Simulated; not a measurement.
# Ga₂H₆S₂: one molecule under many settings, part 2 of 2

Gaussian basis; the settings change from run to run.

## Step 7: HSE06/def2-TZVP

Input file in.yaml:

```yaml
crystal:
  periodic: [false, false, false]
  atoms:
    - {symbol: S, position_ang: [-0.542065, 1.329630, -1.015540]}
    - {symbol: Ga, position_ang: [0.733145, -0.687089, -1.306165]}
    - {symbol: S, position_ang: [0.474872, -1.401503, 0.974346]}
    - {symbol: Ga, position_ang: [-1.195427, 0.324527, 1.067897]}
    - {symbol: H, position_ang: [0.465206, 2.058906, -0.508101]}
    - {symbol: H, position_ang: [-0.182553, -1.634516, -2.138548]}
    - {symbol: H, position_ang: [2.226654, -0.296894, -1.533851]}
    - {symbol: H, position_ang: [1.475243, -0.653687, 1.468273]}
    - {symbol: H, position_ang: [-2.545395, -0.395112, 0.770078]}
    - {symbol: H, position_ang: [-0.826581, 1.304640, 2.224612]}
basis:
  gaussian: {orbitals: def2-TZVP}
hamiltonian: {xc: {name: HSE06}}
output: {forces: true}
```

Started as:

```console
> dft run in.yaml --threads 4 --pin off --events-out ev --progress --plain --max-ram 11315MiB
```

Standard output, shortened:

```text
Functional definition: HSE06
  name "HSE06"
  cite "Heyd, Scuseria & Ernzerhof, J. Chem. Phys. 118, 8207 (2003) doi:10.1063/1.1564060"
  cite "Krukau, Vydrov, Izmaylov & Scuseria, J. Chem. Phys. 125, 224106 (2006) doi:10.1063/1.2404663"
  cite "Heyd & Scuseria, J. Chem. Phys. 120, 7274 (2004) doi:10.1063/1.1668634"
  cite "Ernzerhof & Perdew, J. Chem. Phys. 109, 3313 (1998) doi:10.1063/1.476928"
  cite "Perdew, Burke & Ernzerhof, Phys. Rev. Lett. 77, 3865 (1996) doi:10.1103/PhysRevLett.77.3865"
  parent pbe
[...]
  # The whole range is PBE's own exchange, as in plane waves. The composition of these papers is wPBEh.
[...]
1632 factors; their error is unknown
102 factors; integrals over basis functions are off by at most 2.8e-7 eV
[...]
Atom 0 at    -0.542065     1.329630    -1.015540 Å, force    -0.013157     0.033074    -0.024797 eV/Å
Atom 1 at     0.733145    -0.687089    -1.306165 Å, force     0.009962    -0.007024    -0.014643 eV/Å
Atom 2 at     0.474872    -1.401503     0.974346 Å, force     0.011806    -0.034073     0.024089 eV/Å
Atom 3 at    -1.195427     0.324527     1.067897 Å, force    -0.012670     0.004930     0.013272 eV/Å
Atom 4 at     0.465206     2.058906    -0.508101 Å, force     0.004773     0.009343    -0.000030 eV/Å
Atom 5 at    -0.182553    -1.634516    -2.138548 Å, force    -0.006460    -0.012260    -0.013521 eV/Å
Atom 6 at     2.226654    -0.296894    -1.533851 Å, force     0.016199     0.001559    -0.006172 eV/Å
Atom 7 at     1.475243    -0.653687     1.468273 Å, force     0.008122     0.000273     0.006563 eV/Å
Atom 8 at    -2.545395    -0.395112     0.770078 Å, force    -0.018326    -0.006013     0.001133 eV/Å
Atom 9 at    -0.826581     1.304640     2.224612 Å, force    -0.000247     0.010192     0.014106 eV/Å
Dipole moment:     0.267611     0.196910     0.133489 e Å
```

It took 6 s on 4 threads of Arm Neoverse V2, shared host; peak memory 0.84 GiB.

Largest force 0.043 eV/Å, dipole 1.72 D.

## Step 8: LC-wPBE/aug-pcseg-2

Options: unrestricted orbitals, atoms shaken by 0.08 Å.

Input file in.yaml:

```yaml
crystal:
  periodic: [false, false, false]
  atoms:
    - {symbol: S, position_ang: [-0.450482, 1.396633, -0.903348]}
    - {symbol: Ga, position_ang: [0.748664, -0.538785, -1.196684]}
    - {symbol: S, position_ang: [0.434499, -1.543902, 0.865079]}
    - {symbol: Ga, position_ang: [-1.289212, 0.438680, 1.089607]}
    - {symbol: H, position_ang: [0.434543, 2.081467, -0.556413]}
    - {symbol: H, position_ang: [-0.274368, -1.538018, -2.087406]}
    - {symbol: H, position_ang: [2.250373, -0.262219, -1.521799]}
    - {symbol: H, position_ang: [1.363208, -0.543747, 1.480287]}
    - {symbol: H, position_ang: [-2.498728, -0.393396, 0.845051]}
    - {symbol: H, position_ang: [-0.738970, 1.477291, 2.151837]}
basis:
  gaussian: {orbitals: aug-pcseg-2}
magnetization: {spin_polarized: true, initial_magnetization: 0}
hamiltonian: {xc: {name: LC-wPBE}}
output: {forces: true}
```

Same command.

Standard output, shortened:

```text
Functional definition: LC-wPBE
  name "LC-wPBE"
  cite "Vydrov & Scuseria, J. Chem. Phys. 125, 234109 (2006) doi:10.1063/1.2409292"
  cite "Heyd & Scuseria, J. Chem. Phys. 120, 7274 (2004) doi:10.1063/1.1668634"
  cite "Ernzerhof & Perdew, J. Chem. Phys. 109, 3313 (1998) doi:10.1063/1.476928"
  cite "Perdew, Burke & Ernzerhof, Phys. Rev. Lett. 77, 3865 (1996) doi:10.1103/PhysRevLett.77.3865"
  parent pbe
[...]
1914 factors; their error is unknown
897 factors; integrals over basis functions are off by at most 3.0e-5 eV
[...]
mean field -126509.85259507 eV, -4649.1513314108 hartree, gradient 2.4e-5 eV, S^2 0.000000; 0 other end points of the search recorded, 0 dependent functions left out
[...]
reference -126509.85259508 eV, -4649.1513314112 hartree; 50, 50 occupied and 306, 306 virtual orbitals, 1914 factors
Total energy: -126509.85259508 eV, -4649.1513314112 hartree
Atom 0 at    -0.450482     1.396633    -0.903348 Å, force    -5.707012    -3.756750    -2.492620 eV/Å
Atom 1 at     0.748664    -0.538785    -1.196684 Å, force    -0.565659    -1.785612    -1.356180 eV/Å
Atom 2 at     0.434499    -1.543902     0.865079 Å, force     1.528666     3.081591     1.720677 eV/Å
Atom 3 at    -1.289212     0.438680     1.089607 Å, force     1.627580     0.231301     0.367158 eV/Å
Atom 4 at     0.434543     2.081467    -0.556413 Å, force     5.238125     4.136354     2.438902 eV/Å
Atom 5 at    -0.274368    -1.538018    -2.087406 Å, force     0.937292     1.009372     0.584643 eV/Å
Atom 6 at     2.250373    -0.262219    -1.521799 Å, force    -0.269447     0.078184     0.091542 eV/Å
Atom 7 at     1.363208    -0.543747     1.480287 Å, force    -1.655269    -2.218963    -1.002791 eV/Å
Atom 8 at    -2.498728    -0.393396     0.845051 Å, force    -0.795820    -0.166151    -0.134224 eV/Å
Atom 9 at    -0.738970     1.477291     2.151837 Å, force    -0.338457    -0.609327    -0.217107 eV/Å
Dipole moment:     0.011100     0.464581     0.313099 e Å
```

It took 20 s on 4 threads of Arm Neoverse V2, shared host; peak memory 1.8 GiB.

Largest force 7.273 eV/Å, dipole 2.69 D, ⟨S²⟩ 0.000.

## Step 9: revPBE0/pcseg-2

This run has a grid of angular degree 47.

Input file in.yaml:

```yaml
crystal:
  periodic: [false, false, false]
  atoms:
    - {symbol: S, position_ang: [-0.542065, 1.329630, -1.015540]}
    - {symbol: Ga, position_ang: [0.733145, -0.687089, -1.306165]}
    - {symbol: S, position_ang: [0.474872, -1.401503, 0.974346]}
    - {symbol: Ga, position_ang: [-1.195427, 0.324527, 1.067897]}
    - {symbol: H, position_ang: [0.465206, 2.058906, -0.508101]}
    - {symbol: H, position_ang: [-0.182553, -1.634516, -2.138548]}
    - {symbol: H, position_ang: [2.226654, -0.296894, -1.533851]}
    - {symbol: H, position_ang: [1.475243, -0.653687, 1.468273]}
    - {symbol: H, position_ang: [-2.545395, -0.395112, 0.770078]}
    - {symbol: H, position_ang: [-0.826581, 1.304640, 2.224612]}
basis:
  gaussian: {orbitals: pcseg-2, final_grid: {core_spheres: 20, valence_spheres: 16, degree: 47}}
hamiltonian: {xc: {name: revPBE0}}
output: {forces: true}
```

Launched as before.

Standard output, shortened:

```text
Functional definition: revPBE0
  name "revPBE0"
  cite "Zhang & Yang, Phys. Rev. Lett. 80, 890 (1998) doi:10.1103/PhysRevLett.80.890"
  cite "Adamo & Barone, J. Chem. Phys. 110, 6158 (1999) doi:10.1063/1.478522"
  cite "Perdew, Burke & Ernzerhof, Phys. Rev. Lett. 77, 3865 (1996) doi:10.1103/PhysRevLett.77.3865"
[...]
1678 factors; their error is unknown
[...]
mean field -126519.05062334 eV, -4649.4893527150 hartree, gradient 1.1e-5 eV, S^2 0.000000; 0 other end points of the search recorded, 0 dependent functions left out
[...]
reference -126519.05068121 eV, -4649.4893548419 hartree; 50, 50 occupied and 188, 188 virtual orbitals, 1678 factors
Total energy: -126519.05068121 eV, -4649.4893548419 hartree
Atom 0 at    -0.542065     1.329630    -1.015540 Å, force    -0.025123     0.138030    -0.079242 eV/Å
Atom 1 at     0.733145    -0.687089    -1.306165 Å, force     0.078234    -0.070543    -0.136714 eV/Å
Atom 2 at     0.474872    -1.401503     0.974346 Å, force     0.066338    -0.107711     0.099765 eV/Å
Atom 3 at    -1.195427     0.324527     1.067897 Å, force    -0.124910     0.036097     0.113411 eV/Å
Atom 4 at     0.465206     2.058906    -0.508101 Å, force     0.002646     0.009004    -0.001611 eV/Å
Atom 5 at    -0.182553    -1.634516    -2.138548 Å, force     0.008516    -0.002802    -0.008193 eV/Å
Atom 6 at     2.226654    -0.296894    -1.533851 Å, force    -0.000862    -0.003693    -0.004662 eV/Å
Atom 7 at     1.475243    -0.653687     1.468273 Å, force     0.006711    -0.001988     0.006382 eV/Å
Atom 8 at    -2.545395    -0.395112     0.770078 Å, force    -0.005829     0.004744     0.009510 eV/Å
Atom 9 at    -0.826581     1.304640     2.224612 Å, force    -0.005721    -0.001138     0.001354 eV/Å
Dipole moment:     0.267242     0.196639     0.133305 e Å
```

It took 8.5 s on 4 threads of Arm Neoverse V2, shared host; peak memory 0.99 GiB.

Largest force 0.173 eV/Å, dipole 1.72 D.

## Step 10: wB97M-V/aug-cc-pVDZ

This run has charge +1, multiplicity 2, finite nuclei.

Edit in.yaml of step 9 so:

```diff
@@ -14,4 +14,6 @@
 basis:
-  gaussian: {orbitals: pcseg-2, final_grid: {core_spheres: 20, valence_spheres: 16, degree: 47}}
-hamiltonian: {xc: {name: revPBE0}}
+  gaussian: {orbitals: aug-cc-pVDZ, nuclear_model: gaussian}
+total_charge: 1
+magnetization: {spin_polarized: true, initial_magnetization: 1}
+hamiltonian: {xc: {name: wB97M-V}}
 output: {forces: true}
```

Launched as before.

Standard output:

```text
Functional definition: wB97M-V
  name "wB97M-V"
  cite "Mardirossian & Head-Gordon, J. Chem. Phys. 144, 214110 (2016) doi:10.1063/1.4952647"
  cite "Becke, J. Chem. Phys. 107, 8554 (1997) doi:10.1063/1.475007"
  cite "Vydrov & Van Voorhis, J. Chem. Phys. 133, 244103 (2010) doi:10.1063/1.3521275"
  # Of w^i u^j: cxij and so on, Table III.
  parameter omega = 0.3/bohr
  parameter cx = 0.15
  parameter cx01 = 1.007
  parameter cx10 = 0.259
  parameter css00 = 0.443
  parameter css04 = -1.437
  parameter css10 = -4.535
  parameter css20 = -3.390
  parameter css43 = 4.278
  parameter cos00 = 1.000
  parameter cos10 = 1.358
  parameter cos20 = 2.924
  parameter cos21 = -8.812
  parameter cos60 = -1.390
  parameter cos61 = 9.142
  parameter b = 6.0
  parameter c = 0.01
  gx(w, u) = 1 - cx + cx01*u + cx10*w
  gss(w, u) = css00 + css04*u^4 + css10*w + css20*w^2 + css43*w^4*u^3
  gos(w, u) = cos00 + cos10*w + (cos20 + cos21*u)*w^2 + (cos60 + cos61*u)*w^6
  exchange = spin_sum(e_x_unif_sr(omega)*gx(b97_w, b97_u_x)) + cx*exact_x_sr(omega) + exact_x_lr(omega)
  correlation = spin_sum(e_c_pw_mod_same_spin*gss(b97_w, b97_u_same))
      + integral(e_c_pw_mod_opposite_spin*gos(b97_w_opposite, b97_u_opposite)) + vv10(b, c)
1882 factors; integrals over basis functions are off by at most 8.3e-4 eV
680 factors; integrals over basis functions are off by at most 1.1e-5 eV
mean field evaluation 1: about -126504.4678 eV, gradient 1.9e1 eV
mean field evaluation 2: about -126506.1437 eV, gradient 1.4e1 eV
mean field evaluation 4: about -126507.3770 eV, gradient 1.0e0 eV
mean field evaluation 8: about -126507.5732 eV, gradient 3.9e-1 eV
mean field evaluation 16: about -126507.6034 eV, gradient 4.5e-3 eV
mean field evaluation 32: about -126507.6034 eV, gradient 2.1e-5 eV
mean field -126507.60335682 eV, -4649.0686734299 hartree, gradient 3.2e-7 eV, S^2 0.759783; 6 other end points of the search recorded, 0 dependent functions left out
the calculation of the forces begins
reference -126507.60344971 eV, -4649.0686768436 hartree; 50, 49 occupied and 130, 131 virtual orbitals, 1882 factors
Total energy: -126507.60344971 eV, -4649.0686768436 hartree
Atom 0 at    -0.542065     1.329630    -1.015540 Å, force    -0.327777     0.297014    -0.392869 eV/Å
Atom 1 at     0.733145    -0.687089    -1.306165 Å, force    -0.149829    -0.518082    -0.634606 eV/Å
Atom 2 at     0.474872    -1.401503     0.974346 Å, force    -0.013196    -0.547959     0.222779 eV/Å
Atom 3 at    -1.195427     0.324527     1.067897 Å, force    -0.797143    -0.178674     0.162150 eV/Å
Atom 4 at     0.465206     2.058906    -0.508101 Å, force     0.326385     0.303917     0.135674 eV/Å
Atom 5 at    -0.182553    -1.634516    -2.138548 Å, force    -0.159456     0.143811     0.278903 eV/Å
Atom 6 at     2.226654    -0.296894    -1.533851 Å, force     0.026940     0.302418     0.401321 eV/Å
Atom 7 at     1.475243    -0.653687     1.468273 Å, force     0.363615     0.203858     0.208566 eV/Å
Atom 8 at    -2.545395    -0.395112     0.770078 Å, force     0.255022    -0.073520    -0.231206 eV/Å
Atom 9 at    -0.826581     1.304640     2.224612 Å, force     0.475439     0.067217    -0.150713 eV/Å
Dipole moment:     0.363969     0.267782     0.181552 e Å
```

It took 2 min on 4 threads of Arm Neoverse V2, shared host; peak memory 1.6 GiB.

Largest force 0.833 eV/Å, ⟨S²⟩ 0.760.

## Step 11: The runs in one table

| level | charge | multiplicity | geometry | functions | energy (eV) | time |
| --- | --- | --- | --- | --- | --- | --- |
| PBE-QIDH/def2-TZVPP | 0 | 1 | relaxed | 264 | -126483.569 | 22 s |
| RPA/x2c-TZVPPall | 0 | 1 | relaxed | 264 | -127515.654 | 12 s |
| HSE06/ANO-RCC-VTZP | -1 | 2 | relaxed | 238 | -127601.040 | 71 s |
| CAM-B3LYP/def2-SVPD | 0 | 1 | relaxed | 178 | -126513.427 | 4 s |
| SVWN5/6-31G | 0 | 1 | shaken | 96 | -126264.566 | 2.1 s |
| HSE06/def2-TZVP | 0 | 1 | relaxed | 206 | -126505.897 | 6 s |
| LC-wPBE/aug-pcseg-2 | 0 | 1 | shaken | 356 | -126509.853 | 20 s |
| revPBE0/pcseg-2 | 0 | 1 | relaxed | 238 | -126519.051 | 8.5 s |
| wB97M-V/aug-cc-pVDZ | 1 | 2 | relaxed | 180 | -126507.603 | 2 min |

## Step 12: Summary of results

What follows sums up all 2 parts.

| quantity | value |
| --- | --- |
| runs | 9 |
| quickest | SVWN5/6-31G, 2.1 s |
| slowest | wB97M-V/aug-cc-pVDZ, 2 min |
| spread of total energies, same state and geometry | 1032.1 eV |
| dipole, same state and geometry | 1.72 to 1.73 D |

In words: wB97M-V/aug-cc-pVDZ took 54 times as long as SVWN5/6-31G. The jobs differ in tasks and options as well as level. The totals spread over 1032 eV; they can't be compared across methods or bases. Some of these runs are scalar-relativistic and others not, which shifts the totals of all-electron atoms past neon by several eV an atom and more; core potentials, where a basis has them, take the core out of the total altogether. At the PBE0-D4/def2-TZVP geometry and in the same state, the sound runs without point charges leave forces up to 0.26 eV/Å (PBE-QIDH/def2-TZVPP), against 7.3 eV/Å where the atoms were moved. At that geometry and state the dipole changes by 1 % between the lowest and highest value.
